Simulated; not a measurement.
Program: an electronic-structure code.

The input (input.yaml):

```yaml
accuracy: low
crystal:
  lattice:
    - [-2.944907, -5.100728, 0.0]
    - [4.41736, -2.550364, 0.0]
    - [0.0, 0.0, 5.752194]
  atoms:
    - { symbol: W, position: [0.75335224, 0.5119353, 0.01371454] }
    - { symbol: C, position: [0.5082991, 0.70455451, 0.29697001] }
    - { symbol: W, position: [0.7414657, 0.51574719, 0.5307367] }
    - { symbol: C, position: [0.5216393, 0.71769948, 0.80726843] }
    - { symbol: W, position: [0.51472695, 0.01977405, 0.01522022] }
    - { symbol: C, position: [0.25232118, 0.20100266, 0.22832052] }
    - { symbol: W, position: [0.49357006, 0.02247732, 0.4897951] }
    - { symbol: C, position: [0.2476033, 0.19773591, 0.75447244] }
    - { symbol: W, position: [0.24302116, 0.51699276, 0.00466697] }
    - { symbol: C, position: [0.01194071, 0.71895209, 0.26862109] }
    - { symbol: W, position: [0.25366511, 0.53586828, 0.52404347] }
    - { symbol: C, position: [-0.02523356, 0.68930441, 0.77349807] }
    - { symbol: W, position: [0.0195534, 0.01248082, 0.00091824] }
    - { symbol: C, position: [0.78320613, 0.1949892, 0.2701317] }
    - { symbol: W, position: [-0.02397842, 0.03730082, 0.51737729] }
    - { symbol: C, position: [0.71772421, 0.20431463, 0.76871575] }
basis:
  ecutwfc: 420.0
kpoints:
  mp_grid: { grid: [2, 2, 2] }
hamiltonian:
  xc: pbe
  pseudopotentials: { kind: paw, paw: { folder: soft_1 } }
scf:
  occupations: { method: fermi_dirac, width: 0.17 }
  lower_state_search: "off"
  max_iter: 94
md:
  timestep: 1
  n_steps: 25
  ensemble: nvt_langevin
  initial_velocities: maxwell_boltzmann
  seed: 705197
  friction: 0.02
  pressure: 20.0
  fix_cell: [shape]
```

Run as:

```bash
$ dft run input.yaml --threads 1 --pin off --max-ram 3072MiB --backend cpu --events-out ev --progress --plain --runs-dir out
```

Task: Does this input run?

Result: The program refused the input.

```
Error: 3 input errors — fix all and re-run
  1. invalid value for `md.temperature`: is required — the nvt_* ensembles, npt_langevin and the maxwell_boltzmann velocity draw need a target temperature in K
  2. invalid value for `md.pressure`: only applies to ensemble: npt_langevin — drop it or switch ensemble
  3. invalid value for `md.fix_cell`: only applies to ensemble: npt_langevin — drop it or switch ensemble
```

The PBE dynamics run behind this (16 atoms in its input) lasted 0.02 s of wall time on one thread of Arm Neoverse V2. The host was shared, so the time is rough. The program was a development build.
